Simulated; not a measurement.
# La in [Xe] 5d1 6s2: an all-electron calculation

Wanted: eigenvalues, radial structure and energy terms of neutral lanthanum.

Method: scalar-relativistic Kohn-Sham, PBE, spin-polarised, spherical densities, finite nucleus; open shells are filled with parallel spins first. Code: a radial shooting solver on a logarithmic mesh, Libxc functionals.

## 1. Starting point

```
element            : lanthanum (Z = 57)
charge             : 0
electrons          : 57
configuration      : [Xe] 5d1 6s2
nuclear rms radius : 4.855 fm
```

The outer shells:

La
```
[Xe] core
5d [↑ ][  ][  ][  ][  ]
6s [↑↓]
```

## 2. The run

Settings of this run:

```text
Z 57
configuration [Xe] 5d1 6s2 6p0 7s0
relativity scalar-relativistic
functional pbe,pbe
spin polarised
nucleus finite rms 4.855 fm
c 137.035999084
```

What does the calculation give?

The runs gave:

```
                        quantity                     value
                    total energy        -8492.9162 hartree
exchange-correlation share of it                    2.39 %
                            −T/E                    1.0577
          highest occupied level          5d up, -3.306 eV
    most extended occupied level  6s down, <r> = 4.48 bohr
 radius at density 0.001 e/bohr³                 5.48 bohr
    maxima of the radial density                         4
         ionisation energy, NIST           5.577 (exp.) eV
```

**Reading.** The radial density shows 4 maxima for 6 occupied principal shells; where shells overlap, one shows as a shoulder or not at all. −T/E is 1.058: with relativity the kinetic term as defined here no longer equals −E. The top level binds by 3.306 eV, 59 % of the NIST ionisation energy of 5.577 eV; the potential of a semilocal functional falls off too fast, so its top eigenvalue is too shallow. Open shells are spherical and high-spin; term and fine-structure splittings are not resolved. Spin-orbit splitting is averaged out at the scalar-relativistic level.

**Sources of the measured values.**

From NIST: ionisation energy of La 5.5769 ± 0.0006 eV.

The run behind this needed 0.25 s of wall time on one thread (processor not recorded).
